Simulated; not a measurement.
# Ag: other elements on the same sites

The structure type of Ag is kept and its elements are changed: Ag → Li; Ag → Cu. Wanted are volume, gap and formation energy of each.

Computed with an electronic-structure code (DFT PBEsol, scalar-relativistic, plane waves, PAW, unless a step's input says otherwise).

1 further run of the same task is left out (set aside as unsound or not needed).

## Step 1: The starting structure

It takes space group Fm-3m (No. 225, cubic). The conventional cell has a = 4.054 Å, b = 4.054 Å, c = 4.054 Å, α = 90.00°, β = 90.00°, γ = 90.00°. Ag (site symmetry m-3m) has 12 Ag at 2.87 Å as nearest neighbours.

Structure file:

```
CELL_PARAMETERS angstrom
0.00000 2.02722 2.02722
2.02722 0.00000 2.02722
2.02722 2.02722 0.00000
ATOMIC_POSITIONS crystal
Ag 0.00000 0.00000 0.00000
```

It goes back to an entry of the Materials Project.

This cell was relaxed beforehand with the same method: volume 16.66 Å³/atom, gap on the mesh none (metal).

## Step 2: Ag → Li: the starting cell

The start of Li: fractional positions of relaxed Ag, cell scaled by 0.919, a guess from tabulated radii.

## Step 3: Probe: one point at the start (Li)

input.yaml reads:

```yaml
crystal:
  lattice:
    - [0.0, 1.8633501668, 1.8633501668]
    - [1.8633501668, 0.0, 1.8633501668]
    - [1.8633501668, 1.8633501668, 0.0]
  atoms:
    - { symbol: Li, position: [0.0, 0.0, 0.0] }
basis:
  ecutwfc: 420
kpoints:
  mp_grid: { grid: [8, 8, 8] }
hamiltonian:
  xc: pbesol
scf:
  occupations: { method: gaussian, width: 0.1 }
output:
  forces: true
  stress: true
  eigenvalues: true
```

Command:

```bash
> dft run input.yaml --threads 1 --pin off --max-ram 2560MiB --backend cpu --events-out ev --progress --plain --runs-dir out
```

The program printed, cut to the lines that bear on the results:

```text
[...]
SCF converged after 6 iterations
Free energy (F): -202.783712 eV
[...]
E sigma→0 (E₀):  -202.782742 eV
Entropy (-TS):   -0.001941 eV (-1.941 meV/atom)
Fermi energy:    2.596404 eV
[...]
--- Forces (eV/Å), atoms counted from 1 ---
  atom   1  Li     0.00000000     0.00000000    -0.00000000
[...]
--- Stress (GPa, compression-positive) ---
       12.874827      -0.000000       0.000000
       -0.000000      12.874827      -0.000000
        0.000000       0.000000      12.874827
  P = ⅓ Tr σ = 12.8748 GPa (128.748 kbar)
--- Band table (eV; the first three rows and the last of 29) ---
  k-point 0: bands = ["-42.5374", "-1.2556", "22.4751", "22.4751", "22.4751", "27.0044"]
[...]
```

Wall time 0.3 s (1 thread of Intel Xeon 6975P-C (Granite Rapids), shared host); peak memory 0.26 GiB.

The probe gives pressure 12.9 GPa, largest force 0.00 eV/Å, gap on this mesh none (metal). With stress or forces this large, a rough relaxation on a coarse mesh goes ahead of the careful one.

## Step 4: Coarse relaxation (Li)

Changes to input.yaml since step 3:

```diff
@@ -10,3 +10,3 @@
 kpoints:
-  mp_grid: { grid: [8, 8, 8] }
+  mp_grid: { grid: [10, 10, 10] }
 hamiltonian:
@@ -19 +19,6 @@
   eigenvalues: true
+relax:
+  adjacent_minimum: "off"
+  f_tol: 0.05
+  max_steps: 60
+  cell: { stress_tol: 0.5 }
```

Command:

```bash
> dft run input.yaml --threads 1 --pin off --max-ram 2560MiB --backend cpu --events-out ev --progress --plain --runs-dir out
```

The program printed:

```text
Warning: RAYON_NUM_THREADS=1 ignored (pool sized by the plan → 1); use --threads N
Engine: dft, x86_64-unknown-linux-gnu
Pseudopotentials: kind: paw
Pseudopotential: Li, paw, valence charge 3, recommended cutoff 420 eV (normal), Li.paw
Functional definition: PBEsol
  exchange = pbesol_x
  correlation = pbesol_c
Crystal: 1 atoms, lattice volume = 12.939 Å³
Basis set: ecut = 420 eV, 259 PW (Γ), exchange–correlation on 36×36×36 points (8 copies of the dense FFT grid, shifted against one another)
Bands: 6, of which v1, the nominal top of the filled ones, is band 2 counted from 1 (1 counted from 0)
Symmetry: 48 space group operations
Space group: Fm-3m (ITA 225), of the structure as read, at distance tolerance 2.3e-5 Å
k-points: 47 of 1000
Non-local potential: Li, projectors of the file, l = 0: 3, l = 1: 2, l = 2: 1
PAW form: soft (Blöchl's): semilocal exchange-correlation on the pseudo side does not see the compensation charge
PAW one-centre angular grid: Li, 110 points (default); XC on 64 Gauss nodes
Initial density: superposition of atomic densities (neutral atoms: chi_scale 0, normalization atom), corrected by the library's trained network
Initial wavefunctions: pseudopotential atomic-orbital guess
Functional: x = pbesol(κ = 0.804, μ = 0.12345679012345678), c = pbesol(β = 0.046)
SCF iter   1: F=—  HF=-202.794289 eV  |F-HF|=—  |Δ(HF+E_count)|=         —  Δρ=2.08e-3  dr2=1.91e-4  ethr=1.77e-3  ⟨swp⟩=4.1  Hψ=2141  notcnv=0
preconditioner: auto → none  [insulator: Δε(μ)=0.166 eV  Ē_g=14.037 eV  σ=0.100 eV  W_gap=0.51  n_scr=0 (ndim 8)  ℏωp=10.3 eV  f_vac=0.000  D(μ)=0.32/eV (n_scr^D=0)  ε∞_Penn≈1.5]
SCF iter   2: F=—  HF=-202.793723 eV  |F-HF|=—  |Δ(HF+E_count)|=   5.66e-4  Δρ=8.21e-4  dr2=2.93e-5  ethr=6.38e-6  ⟨swp⟩=2.2  Hψ=716  notcnv=0
SCF iter   3: F=—  HF=-202.793625 eV  |F-HF|=—  |Δ(HF+E_count)|=   9.86e-5  Δρ=2.84e-5  dr2=5.84e-8  ethr=9.78e-7  ⟨swp⟩=2.0  Hψ=338  notcnv=0
iter 4 did not close the SCF: its close was put off for the readings that it lacked (scf_convergence_deferred on its scf_iter line)
SCF iter   4: F=-202.793627 eV  HF=-202.793627 eV  |F-HF|=2.69e-9  |Δ(HF+E_count)|=   2.84e-6  Δρ=4.30e-6  dr2=1.38e-9  ethr=1.95e-9  ⟨swp⟩=2.0  Hψ=338  notcnv=0
iter 5 did not close the SCF: its close was put off for the readings that it lacked (scf_convergence_deferred on its scf_iter line)
SCF iter   5: F=-202.793627 eV  HF=-202.793627 eV  |F-HF|=4.83e-13  |Δ(HF+E_count)|=   2.78e-9  Δρ=8.18e-8  dr2=1.95e-13  ethr=4.59e-11  ⟨swp⟩=1.6  Hψ=291  notcnv=0
SCF iter   6: F=-202.793627 eV  HF=-202.793627 eV  |F-HF|=2.84e-14  |Δ(HF+E_count)|=  1.28e-12  Δρ=3.64e-9  dr2=5.31e-16  ethr=1.00e-12  ⟨swp⟩=1.8  Hψ=868  notcnv=0
SCF 1 converged in 6 iterations: F = -202.793627 eV  dr2 = 5.31e-16
relax step   1: F+E_penalty+E_count = -202.79362736 eV  Δ(F+E_penalty+E_count) = +0.000e0 eV  max|allowed force component| = 0.000e0 eV/Å  Δτ_max = 0.0000 Å  P = +12.635 GPa  Ω = 12.939 Å³  (6 SCF iters, dr2 threshold 1.00e-7 eV, accepted)
Crystal: 1 atoms, lattice volume = 14.926 Å³
Basis set: ecut = 420 eV, 283 PW (Γ), exchange–correlation on 36×36×36 points (8 copies of the dense FFT grid, shifted against one another)
Initial density: handed on by an earlier stage of this run
Initial wavefunctions: those handed on with the density
iter 1 solved again at ethr=2.16e-5 eV; its pass at ethr=3.10e-3 eV (dr2=6.49e-4 eV) is discarded
SCF iter   1: F=—  HF=-202.910767 eV  |F-HF|=—  |Δ(HF+E_count)|=         —  Δρ=2.00e-3  dr2=6.54e-4  ethr=2.16e-5  ⟨swp⟩=1.6  Hψ=3079  notcnv=0
preconditioner: auto → none  [insulator: Δε(μ)=0.139 eV  Ē_g=12.831 eV  σ=0.100 eV  W_gap=0.59  n_scr=0 (ndim 8)  ℏωp=9.6 eV  f_vac=0.000  D(μ)=0.50/eV (n_scr^D=0)  ε∞_Penn≈1.6]
SCF iter   2: F=—  HF=-202.910576 eV  |F-HF|=—  |Δ(HF+E_count)|=   1.90e-4  Δρ=9.90e-4  dr2=1.57e-4  ethr=2.16e-5  ⟨swp⟩=1.0  Hψ=282  notcnv=0
SCF iter   3: F=—  HF=-202.910518 eV  |F-HF|=—  |Δ(HF+E_count)|=   5.86e-5  Δρ=3.21e-5  dr2=4.46e-8  ethr=5.23e-6  ⟨swp⟩=1.5  Hψ=307  notcnv=0
SCF iter   4: F=—  HF=-202.910523 eV  |F-HF|=—  |Δ(HF+E_count)|=   5.71e-6  Δρ=3.91e-6  dr2=6.62e-10  ethr=1.49e-9  ⟨swp⟩=2.2  Hψ=860  notcnv=0
SCF iter   5: F=-202.910523 eV  HF=-202.910523 eV  |F-HF|=4.18e-12  |Δ(HF+E_count)|=  6.00e-10  Δρ=8.77e-8  dr2=5.65e-13  ethr=2.21e-11  ⟨swp⟩=1.0  Hψ=780  notcnv=0
SCF 2 converged in 5 iterations: F = -202.910523 eV  dr2 = 5.65e-13
relax step   2: F+E_penalty+E_count = -202.91052343 eV  Δ(F+E_penalty+E_count) = -1.169e-1 eV  max|allowed force component| = 0.000e0 eV/Å  Δτ_max = 0.0000 Å  P = +6.762 GPa  Ω = 14.926 Å³  energy of the carried Pulay correction = -6.982e-5 eV  (5 SCF iters, dr2 threshold 1.00e-7 eV, accepted)
Crystal: 1 atoms, lattice volume = 17.105 Å³
Basis set: ecut = 420 eV, 331 PW (Γ), exchange–correlation on 36×36×36 points (8 copies of the dense FFT grid, shifted against one another)
iter 1 solved again at ethr=1.44e-5 eV; its pass at ethr=3.10e-3 eV (dr2=4.31e-4 eV) is discarded
SCF iter   1: F=—  HF=-202.974660 eV  |F-HF|=—  |Δ(HF+E_count)|=         —  Δρ=1.47e-3  dr2=4.40e-4  ethr=1.44e-5  ⟨swp⟩=2.1  Hψ=3189  notcnv=0
preconditioner: auto → none  [insulator: Δε(μ)=0.101 eV  Ē_g=11.763 eV  σ=0.100 eV  W_gap=0.52  n_scr=0 (ndim 8)  ℏωp=9.0 eV  f_vac=0.000  D(μ)=0.60/eV (n_scr^D=0)  ε∞_Penn≈1.6]
SCF iter   2: F=—  HF=-202.974453 eV  |F-HF|=—  |Δ(HF+E_count)|=   2.07e-4  Δρ=7.25e-4  dr2=1.05e-4  ethr=1.44e-5  ⟨swp⟩=1.0  Hψ=282  notcnv=0
SCF iter   3: F=—  HF=-202.974387 eV  |F-HF|=—  |Δ(HF+E_count)|=   6.57e-5  Δρ=3.20e-5  dr2=4.91e-8  ethr=3.50e-6  ⟨swp⟩=1.8  Hψ=318  notcnv=0
SCF iter   4: F=—  HF=-202.974391 eV  |F-HF|=—  |Δ(HF+E_count)|=   4.54e-6  Δρ=2.28e-6  dr2=2.38e-10  ethr=1.64e-9  ⟨swp⟩=3.1  Hψ=1015  notcnv=0
SCF iter   5: F=-202.974391 eV  HF=-202.974391 eV  |F-HF|=5.14e-12  |Δ(HF+E_count)|=   1.14e-9  Δρ=2.56e-7  dr2=4.07e-12  ethr=7.95e-12  ⟨swp⟩=2.0  Hψ=828  notcnv=0
SCF 3 converged in 5 iterations: F = -202.974391 eV  dr2 = 4.07e-12
relax step   3: F+E_penalty+E_count = -202.97439144 eV  Δ(F+E_penalty+E_count) = -6.387e-2 eV  max|allowed force component| = 0.000e0 eV/Å  Δτ_max = 0.0000 Å  P = +2.962 GPa  Ω = 17.105 Å³  energy of the carried Pulay correction = -1.305e-4 eV  (5 SCF iters, dr2 threshold 1.00e-7 eV, accepted)
Crystal: 1 atoms, lattice volume = 19.294 Å³
Basis set: ecut = 420 eV, 339 PW (Γ), exchange–correlation on 36×36×36 points (8 copies of the dense FFT grid, shifted against one another)
iter 1 solved again at ethr=7.54e-6 eV; its pass at ethr=3.10e-3 eV (dr2=2.26e-4 eV) is discarded
SCF iter   1: F=—  HF=-202.997796 eV  |F-HF|=—  |Δ(HF+E_count)|=         —  Δρ=9.96e-4  dr2=2.36e-4  ethr=7.54e-6  ⟨swp⟩=2.1  Hψ=3266  notcnv=0
preconditioner: auto → none  [insulator: Δε(μ)=0.220 eV  Ē_g=10.890 eV  σ=0.100 eV  W_gap=0.59  n_scr=0 (ndim 8)  ℏωp=8.5 eV  f_vac=0.000  D(μ)=0.60/eV (n_scr^D=0)  ε∞_Penn≈1.6]
SCF iter   2: F=—  HF=-202.997622 eV  |F-HF|=—  |Δ(HF+E_count)|=   1.74e-4  Δρ=4.88e-4  dr2=5.63e-5  ethr=7.54e-6  ⟨swp⟩=1.0  Hψ=282  notcnv=0
SCF iter   3: F=—  HF=-202.997561 eV  |F-HF|=—  |Δ(HF+E_count)|=   6.07e-5  Δρ=2.67e-5  dr2=3.84e-8  ethr=3.33e-9  ⟨swp⟩=4.6  Hψ=1745  notcnv=0
SCF iter   4: F=-202.997561 eV  HF=-202.997561 eV  |F-HF|=1.98e-9  |Δ(HF+E_count)|=   1.34e-8  Δρ=3.24e-6  dr2=5.43e-10  ethr=1.28e-9  ⟨swp⟩=3.0  Hψ=904  notcnv=0
SCF 4 converged in 4 iterations: F = -202.997561 eV  dr2 = 5.43e-10
relax step   4: F+E_penalty+E_count = -202.99756097 eV  Δ(F+E_penalty+E_count) = -2.317e-2 eV  max|allowed force component| = 0.000e0 eV/Å  Δτ_max = 0.0000 Å  P = +0.612 GPa  Ω = 19.294 Å³  energy of the carried Pulay correction = -1.798e-4 eV  (4 SCF iters, dr2 threshold 1.00e-7 eV, accepted)
Crystal: 1 atoms, lattice volume = 20.059 Å³
Basis set: ecut = 420 eV, 387 PW (Γ), exchange–correlation on 36×36×36 points (8 copies of the dense FFT grid, shifted against one another)
iter 1 solved again at ethr=6.75e-7 eV; its pass at ethr=3.10e-3 eV (dr2=2.02e-5 eV) is discarded
SCF iter   1: F=—  HF=-202.999008 eV  |F-HF|=—  |Δ(HF+E_count)|=         —  Δρ=2.70e-4  dr2=1.73e-5  ethr=6.75e-7  ⟨swp⟩=2.2  Hψ=3120  notcnv=0
preconditioner: auto → none  [insulator: Δε(μ)=0.227 eV  Ē_g=10.619 eV  σ=0.100 eV  W_gap=0.69  n_scr=0 (ndim 8)  ℏωp=8.3 eV  f_vac=0.000  D(μ)=0.59/eV (n_scr^D=0)  ε∞_Penn≈1.6]
SCF iter   2: F=—  HF=-202.998980 eV  |F-HF|=—  |Δ(HF+E_count)|=   2.79e-5  Δρ=1.32e-4  dr2=4.19e-6  ethr=5.78e-7  ⟨swp⟩=1.0  Hψ=282  notcnv=0
SCF iter   3: F=-202.998974 eV  HF=-202.998974 eV  |F-HF|=3.29e-10  |Δ(HF+E_count)|=   5.89e-6  Δρ=6.52e-6  dr2=2.43e-9  ethr=3.33e-9  ⟨swp⟩=3.6  Hψ=1027  notcnv=0
SCF 5 converged in 3 iterations: F = -202.998974 eV  dr2 = 2.43e-9
relax step   5: F+E_penalty+E_count = -202.99897370 eV  Δ(F+E_penalty+E_count) = -1.413e-3 eV  max|allowed force component| = 0.000e0 eV/Å  Δτ_max = 0.0000 Å  P = +0.001 GPa  Ω = 20.059 Å³  energy of the carried Pulay correction = -1.949e-4 eV  (3 SCF iters, dr2 threshold 1.00e-7 eV, accepted)
Basis set: ecut = 420 eV, 387 PW (Γ), exchange–correlation on 48×48×48 points (8 copies of the dense FFT grid, shifted against one another)
Initial wavefunctions: pseudopotential atomic-orbital guess (no wavefunctions were taken with the density)
iter 1 solved again at ethr=1.87e-7 eV; its pass at ethr=3.10e-3 eV (dr2=5.62e-6 eV) is discarded
SCF iter   1: F=—  HF=-202.999933 eV  |F-HF|=—  |Δ(HF+E_count)|=         —  Δρ=1.05e-3  dr2=5.64e-6  ethr=1.87e-7  ⟨swp⟩=2.2  Hψ=2899  notcnv=0
preconditioner: auto → none  [insulator: Δε(μ)=0.227 eV  Ē_g=10.618 eV  σ=0.100 eV  W_gap=0.69  n_scr=0 (ndim 8)  ℏωp=8.3 eV  f_vac=0.000  D(μ)=0.59/eV (n_scr^D=0)  ε∞_Penn≈1.6]
SCF iter   2: F=—  HF=-203.000014 eV  |F-HF|=—  |Δ(HF+E_count)|=   8.10e-5  Δρ=5.25e-4  dr2=1.42e-6  ethr=1.87e-7  ⟨swp⟩=2.0  Hψ=357  notcnv=0
SCF iter   3: F=—  HF=-203.000016 eV  |F-HF|=—  |Δ(HF+E_count)|=   1.87e-6  Δρ=4.09e-5  dr2=2.17e-8  ethr=4.72e-8  ⟨swp⟩=2.0  Hψ=357  notcnv=0
SCF iter   4: F=—  HF=-203.000014 eV  |F-HF|=—  |Δ(HF+E_count)|=   1.92e-6  Δρ=1.04e-6  dr2=5.90e-11  ethr=3.33e-11  ⟨swp⟩=2.0  Hψ=856  notcnv=0
SCF iter   5: F=-203.000014 eV  HF=-203.000014 eV  |F-HF|=2.16e-12  |Δ(HF+E_count)|=  9.83e-11  Δρ=1.09e-7  dr2=1.42e-12  ethr=1.97e-12  ⟨swp⟩=1.0  Hψ=779  notcnv=0
SCF 6 converged in 5 iterations: F = -203.000014 eV  dr2 = 1.42e-12
relax step   6: F+E_penalty+E_count = -203.00001402 eV  Δ(F+E_penalty+E_count) = -1.040e-3 eV  max|allowed force component| = 0.000e0 eV/Å  Δτ_max = 0.0000 Å  P = +0.102 GPa  Ω = 20.059 Å³  stress off target by 1.02e-1 GPa  SCF on the basis re-selected at this cell (its energy is not comparable with the rows above)  (5 SCF iters)
basis re-selected at this cell: Δ(F+E_penalty+E_count) = -1.040e-3 eV, ΔP = +0.102 GPa vs the last step (what re-selecting the basis moved, of the pressure what is left beyond the Pulay correction that the steps carried, after the strain that the cell walked since its last selection, with what the two solves' SCF thresholds leave and, on support functions, any second-order correction that the steps lacked; it is no measure of the basis error at this ecutwfc). The dense FFT grid was sized anew with the basis: this SCF ran on 24×24×24 points, the steps before it on 18×18×18, so part of this shift can come from that change (see relax.cell in the input reference). This SCF's stress stands 1.02e-1 GPa from its target on what of the cell is left free (relax.cell.stress_tol is 5.00e-1 GPa) and its largest allowed force component is 0.00e0 eV/Å (relax.f_tol is 5.00e-2 eV/Å): within both
SCF converged after 5 iterations
Free energy (F): -203.000014 eV
Harris-Foulkes:  -203.000014 eV  (|F-HF|=2.16e-12)
Internal energy: -202.997042 eV  (E = F + TS)
E sigma→0 (E₀):  -202.998528 eV
Entropy (-TS):   -0.002972 eV (-2.972 meV/atom)
Fermi energy:    0.999716 eV
--- Per-component energies (eV) ---
  E_band       = -90.025893
  E_kinetic    = 21.204685
  E_local      = -131.658335  (includes V_loc(G=0)·N_el)
  E_nonlocal   = -33.192363
  E_hartree    = 39.027471
  E_xc         = -9.906980
  E_vxc        = -12.827266  (∫ρ·V_xc dr)
  E_paw        = -19.590301  (= ΣΔE_a)
  E_vpaw       = -11.607572  (= ΣTr[D̂ρ^β])
  E_aug_tail   = 0.000007  (compensation charges beyond the density's cutoff)
  E_ewald      = -68.881227
  E_smearing   = -0.002972  (= −TS)
  E_closure    = 0.000000  (closes the sum)
  Σ components = -203.000014   (vs F -203.000014, Δ=0.00e0)
--- Forces (eV/Å), atoms counted from 1 ---
  atom   1  Li     0.00000000     0.00000000    -0.00000000
  max |Σ_I F_I| component: 9.24e-33 eV/Å
--- Stress (GPa, compression-positive) ---
        0.102137       0.000000       0.000000
        0.000000       0.102137       0.000000
        0.000000       0.000000       0.102137
  P = ⅓ Tr σ = 0.1021 GPa (1.021 kbar)
--- Band table (eV; the first three rows and the last of 47) ---
  k-point 0: bands = ["-44.8646", "-2.5232", "15.5754", "15.5754", "15.5754", "19.3788"]
  k-point 1: bands = ["-44.8627", "-2.3437", "13.7547", "15.1927", "15.1927", "18.6093"]
  k-point 2: bands = ["-44.8578", "-1.8059", "10.6181", "14.5582", "14.5582", "18.9492"]
  k-point 46: bands = ["-44.8384", "3.8640", "5.4397", "5.4999", "9.8398", "18.0533"]
--- Relaxed structure (5 steps of the walk, 5 accepted, 1 SCFs on fresh bases) ---
  F+E_penalty+E_count = -203.00001402 eV   max|allowed force component| = 0.000e0 eV/Å   (the final SCF, on the basis selected at the relaxed cell)
  cell:  # Å, volume = 20.0590 Å³
    - [-4.4266044367358986e-33, 2.156550942576892, 2.156550942576892]
    - [2.156550942576892, -2.006302754794784e-33, 2.156550942576892]
    - [2.156550942576892, 2.156550942576892, -5.477524935362759e-34]
  atoms:
    - { symbol: Li, position: [0.0, 0.0, 0.0] }
```

Wall time 2.6 s (1 thread of Intel Xeon 6975P-C (Granite Rapids), shared host); peak memory 0.29 GiB.

The steps of the relaxation:

```csv
step,energy from step 1 (eV/cell),largest force component (eV/Å),pressure (GPa),volume (Å³)
1,0.0000,0.0000,12.64,12.94
2,-0.1169,0.0000,6.76,14.93
3,-0.1808,0.0000,2.96,17.11
4,-0.2039,0.0000,0.61,19.29
5,-0.2053,0.0000,0.00,20.06
6,-0.2064,0.0000,0.10,20.06
```

Step 1 is the start. Step 6 repeats the geometry before it on a plane-wave basis chosen anew for that cell, so its energy need not be comparable with the rows above.

Lengths and angles in the start's conventional setting:

|  | before | after | change |
| --- | --- | --- | --- |
| a (Å) | 3.727 | 4.313 | +15.7 % |
| b (Å) | 3.727 | 4.313 | +15.7 % |
| c (Å) | 3.727 | 4.313 | +15.7 % |
| volume (Å³/atom) | 12.94 | 20.06 | +55.0 % |
| shortest distance (Å) | 2.635 | 3.050 | +15.7 % |
| space group (0.01 Å) | Fm-3m | Fm-3m | same |

Forces and stress were held to the start's 48 operations: a distortion of lower symmetry was not tested.

## Step 5: Relaxing cell and atoms (Li)

input.yaml reads:

```yaml
crystal:
  lattice:
    - [0.0, 2.1565509426, 2.1565509426]
    - [2.1565509426, 0.0, 2.1565509426]
    - [2.1565509426, 2.1565509426, 0.0]
  atoms:
    - { symbol: Li, position: [0.0, 0.0, 0.0] }
basis:
  ecutwfc: 420
kpoints:
  mp_grid: { grid: [16, 16, 16] }
hamiltonian:
  xc: pbesol
scf:
  occupations: { method: gaussian, width: 0.1 }
output:
  forces: true
  stress: true
  eigenvalues: true
relax:
  adjacent_minimum: "off"
  f_tol: 0.01
  max_steps: 60
  cell: { stress_tol: 0.1 }
```

Command:

```bash
> dft run input.yaml --threads 1 --pin off --max-ram 2560MiB --backend cpu --events-out ev --progress --plain --runs-dir out
```

The program printed, cut to the lines that bear on the results:

```text
Warning: RAYON_NUM_THREADS=1 ignored (pool sized by the plan → 1); use --threads N
[...]
Pseudopotentials: kind: paw
Pseudopotential: Li, paw, valence charge 3, recommended cutoff 420 eV (normal), Li.paw
Functional definition: PBEsol
[...]
Crystal: 1 atoms, lattice volume = 20.059 Å³
Basis set: ecut = 420 eV, 387 PW (Γ), exchange–correlation on 48×48×48 points (8 copies of the dense FFT grid, shifted against one another)
[...]
  k-point 0: bands = ["-44.8644", "-2.5232", "15.5756", "15.5756", "15.5756", "19.3787"]
[...]
--- Relaxed structure (1 steps of the walk, 1 accepted, 1 SCFs on fresh bases) ---
  F+E_penalty+E_count = -203.00220604 eV   max|allowed force component| = 0.000e0 eV/Å   (the final SCF, on the basis selected at the relaxed cell)
  cell:  # Å, volume = 20.0590 Å³
    - [0.0, 2.1565509426, 2.1565509426]
    - [2.1565509426, 0.0, 2.1565509426]
    - [2.1565509426, 2.1565509426, 0.0]
  atoms:
    - { symbol: Li, position: [0.0, 0.0, 0.0] }
```

It took 2.3 s on 1 thread of Intel Xeon 6975P-C (Granite Rapids), shared host; peak memory 0.31 GiB.

Step by step:

```csv
step,E - E(step 1) (eV/cell),largest force component (eV/Å),pressure (GPa),volume (Å³)
1,0.0000,0.0000,0.08,20.06
2,0.0000,0.0000,0.08,20.06
```

Step 1 is the start. Step 2 repeats the geometry before it on a plane-wave basis chosen anew for that cell, so its energy need not be comparable with the rows above.

Lengths and angles in the start's conventional setting:

|  | before | after | change |
| --- | --- | --- | --- |
| a (Å) | 4.313 | 4.313 | 0.0 % |
| b (Å) | 4.313 | 4.313 | 0.0 % |
| c (Å) | 4.313 | 4.313 | 0.0 % |
| volume (Å³/atom) | 20.06 | 20.06 | 0.0 % |
| shortest distance (Å) | 3.050 | 3.050 | 0.0 % |
| space group (0.01 Å) | Fm-3m | Fm-3m | same |

The run keeps the 48 symmetry operations of the start, so it could not have lowered the symmetry.

## Step 6: The substitution Ag → Cu

The start of Cu: fractional positions of relaxed Ag, cell scaled by 0.938, a guess from tabulated radii.

## Step 7: Probe: one point at the start (Cu)

input.yaml reads:

```yaml
crystal:
  lattice:
    - [0.0, 1.9022213592, 1.9022213592]
    - [1.9022213592, 0.0, 1.9022213592]
    - [1.9022213592, 1.9022213592, 0.0]
  atoms:
    - { symbol: Cu, position: [0.0, 0.0, 0.0] }
basis:
  ecutwfc: 420
kpoints:
  mp_grid: { grid: [8, 8, 8] }
hamiltonian:
  xc: pbesol
scf:
  occupations: { method: gaussian, width: 0.1 }
output:
  forces: true
  stress: true
  eigenvalues: true
```

Command:

```bash
> dft run input.yaml --threads 1 --pin off --max-ram 2560MiB --backend cpu --events-out ev --progress --plain --runs-dir out
```

The program printed, cut to the lines that bear on the results:

```text
[...]
SCF converged after 6 iterations
Free energy (F): -6588.562294 eV
[...]
E sigma→0 (E₀):  -6588.560774 eV
Entropy (-TS):   -0.003041 eV (-3.041 meV/atom)
Fermi energy:    13.415979 eV
[...]
--- Forces (eV/Å), atoms counted from 1 ---
  atom   1  Cu    -0.00000000    -0.00000000     0.00000000
[...]
--- Stress (GPa, compression-positive) ---
      -19.615333      -0.000000       0.000000
       -0.000000     -19.615333      -0.000000
       -0.000000       0.000000     -19.615333
  P = ⅓ Tr σ = -19.6153 GPa (-196.153 kbar)
--- Band table (eV; the first three rows and the last of 29) ---
  k-point 0: bands = ["-98.3643", "-55.8582", "-55.8582", "-55.8582", "5.2053", "10.9634", "10.9634", "10.9634", "11.6276", "11.6276", "34.8734", "36.2495", "36.2495", "36.2495"]
[...]
```

Run time: 0.51 s. Hardware: 1 thread of Intel Xeon 6975P-C (Granite Rapids), shared host; peak memory 0.28 GiB.

From the probe: pressure -19.6 GPa, largest force 0.00 eV/Å, gap on this mesh none (metal). Stress or forces are large, so a loose relaxation on a coarse mesh comes first.

[end of part 1 of 3]
